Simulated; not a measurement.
**Cu (Cmcm): test of the smearing width from a Python script**

How much does the smearing width move the energy of Cu (Cmcm)? A script is to give a test of the smearing width; the system is Cu (Cmcm).

Program: an electronic-structure code through its Python package. Level of theory: DFT LDA, plane waves, PAW. These are calculated values, not measurements.

### Step 1. Starting point

The structure is orthorhombic, space group Cmcm (No. 63). The conventional cell has a = 2.437 Å, b = 7.953 Å, c = 2.475 Å, α = 90.00°, β = 90.00°, γ = 90.00°. Cu (site symmetry m2m) has 10 Cu at 2.44 to 2.54 Å as nearest neighbours.

The script holds or builds the structure itself.

### Step 2. The code

File cu_smear.py:

```python
'''How the energy of Cu depends on the smearing.'''

import dft as az
from ase import Atoms
import matplotlib.pyplot as plt

atoms = Atoms(
    ['Cu', 'Cu'],
    scaled_positions=[
        [0.133867, 0.866133, 0.25],
        [0.866133, 0.133867, 0.75],
    ],
    cell=[
        [1.218464, -3.976378, 0.0],
        [1.218464, 3.976378, 0.0],
        [0.0, 0.0, 2.475496],
    ],
    pbc=True,
)
crystal = az.Crystal.from_ase(atoms)

model = crystal.calculation().basis(470).functional('lda').kpoints(14, 14, 13)

rows = []
for value in [0.25, 0.15, 0.1, 0.05, 0.025]:
    report = model.occupations('cold', width=value).run().report
    rows.append((value, report['free_energy_ev'] / len(report['lattice']['sites']), report['n_iterations'], report['n_kpoints']))

print('  width (eV)   F/atom (eV)    iterations      k-points')
for row in rows:
    print(f'{str(row[0]):>12s}  {row[1]:12.5f}  {row[2]:12d}  {row[3]:12d}')

# the last row is the reference
for row in rows[:-1]:
    shift = 1000 * (row[1] - rows[-1][1])
    print(f'{row[0]}: {shift:+.2f} meV/atom' + ('  (within 5 meV)' if abs(shift) < 5 else ''))
plt.figure(figsize=(4.5, 3))
plt.plot([str(row[0]) for row in rows], [1000 * (row[1] - rows[-1][1]) for row in rows], 'o-')
plt.xlabel('width (eV)')
plt.ylabel('F - F(last) (meV/atom)')
plt.tight_layout()
plt.savefig('smear.png', dpi=100)
```

### Step 3. What the engine is handed

The engine receives this input (first run):

```yaml
crystal:
  lattice:
    - [1.218464, -3.976378, 0.0]
    - [1.218464, 3.976378, 0.0]
    - [0.0, 0.0, 2.475496]
  atoms:
    - { symbol: Cu, position: [0.13386699999999996, 0.866133, 0.25] }
    - { symbol: Cu, position: [0.866133, 0.13386699999999996, 0.75] }
basis:
  ecutwfc: 470.0
kpoints:
  mp_grid:
    grid: [14, 14, 13]
hamiltonian:
  xc: lda
scf:
  occupations:
    method: cold
    width: 0.25
```

### Step 4. Running it

Run with:

```sh
$ python cu_smear.py
```

The log of the run:

```text
  width (eV)   F/atom (eV)    iterations      k-points
        0.25   -6555.54662             6           399
        0.15   -6555.54704             6           399
         0.1   -6555.54699             6           399
        0.05   -6555.54692             6           399
       0.025   -6555.54690             6           399
0.25: +0.28 meV/atom  (within 5 meV)
0.15: -0.15 meV/atom  (within 5 meV)
0.1: -0.09 meV/atom  (within 5 meV)
0.05: -0.02 meV/atom  (within 5 meV)
```

Run time: 45 s. Hardware: 1 thread of Arm Neoverse V2, shared host; peak memory 0.46 GiB.

### Step 5. Inputs of later runs

The engine's inputs for some of the other runs:

Run 2, against run 1:

```diff
@@ -19 +19 @@
-    width: 0.25
+    width: 0.15
```

Run 4, against run 1:

```diff
@@ -19 +19 @@
-    width: 0.25
+    width: 0.05
```

Run 5, against run 1:

```diff
@@ -19 +19 @@
-    width: 0.25
+    width: 0.025
```

### Step 6. What each run gave

One row for each of the 5 runs:

| run | width (eV) | energy from run 5 (meV/atom) | the same at zero width (meV/atom) | SCF cycles | CPU time (s) |
| --- | --- | --- | --- | --- | --- |
| 1 | 0.25 | 0.28 | -0.28 | 6 | 8.4 |
| 2 | 0.15 | -0.15 | -0.17 | 6 | 8.7 |
| 3 | 0.1 | -0.09 | -0.04 | 6 | 8.8 |
| 4 | 0.05 | -0.02 | -0.02 | 6 | 8.8 |
| 5 | 0.025 | 0.00 | 0.00 | 6 | 8.4 |

Energies are free energies F = E - TS of the smeared occupations. 

### Step 7. What came out

| quantity | value |
| --- | --- |
| runs compared | 5 |
| last run but one, from the last | -0.02 meV/atom |
| within 5 meV/atom of the last run from | 0.25 |

In words: From width 0.25 eV on, the energy stays within 1 meV/atom of the last run. The last run is only the end of the list, not the zero-width limit. F spreads over 0.4 meV/atom, the estimate for zero width over 0.3. Reading the output:
- The run is spin-unpolarised.
- The narrowest width needs the finest mesh, so the last row is no converged reference.
- This isn't the structure that Cu takes at ambient conditions. 
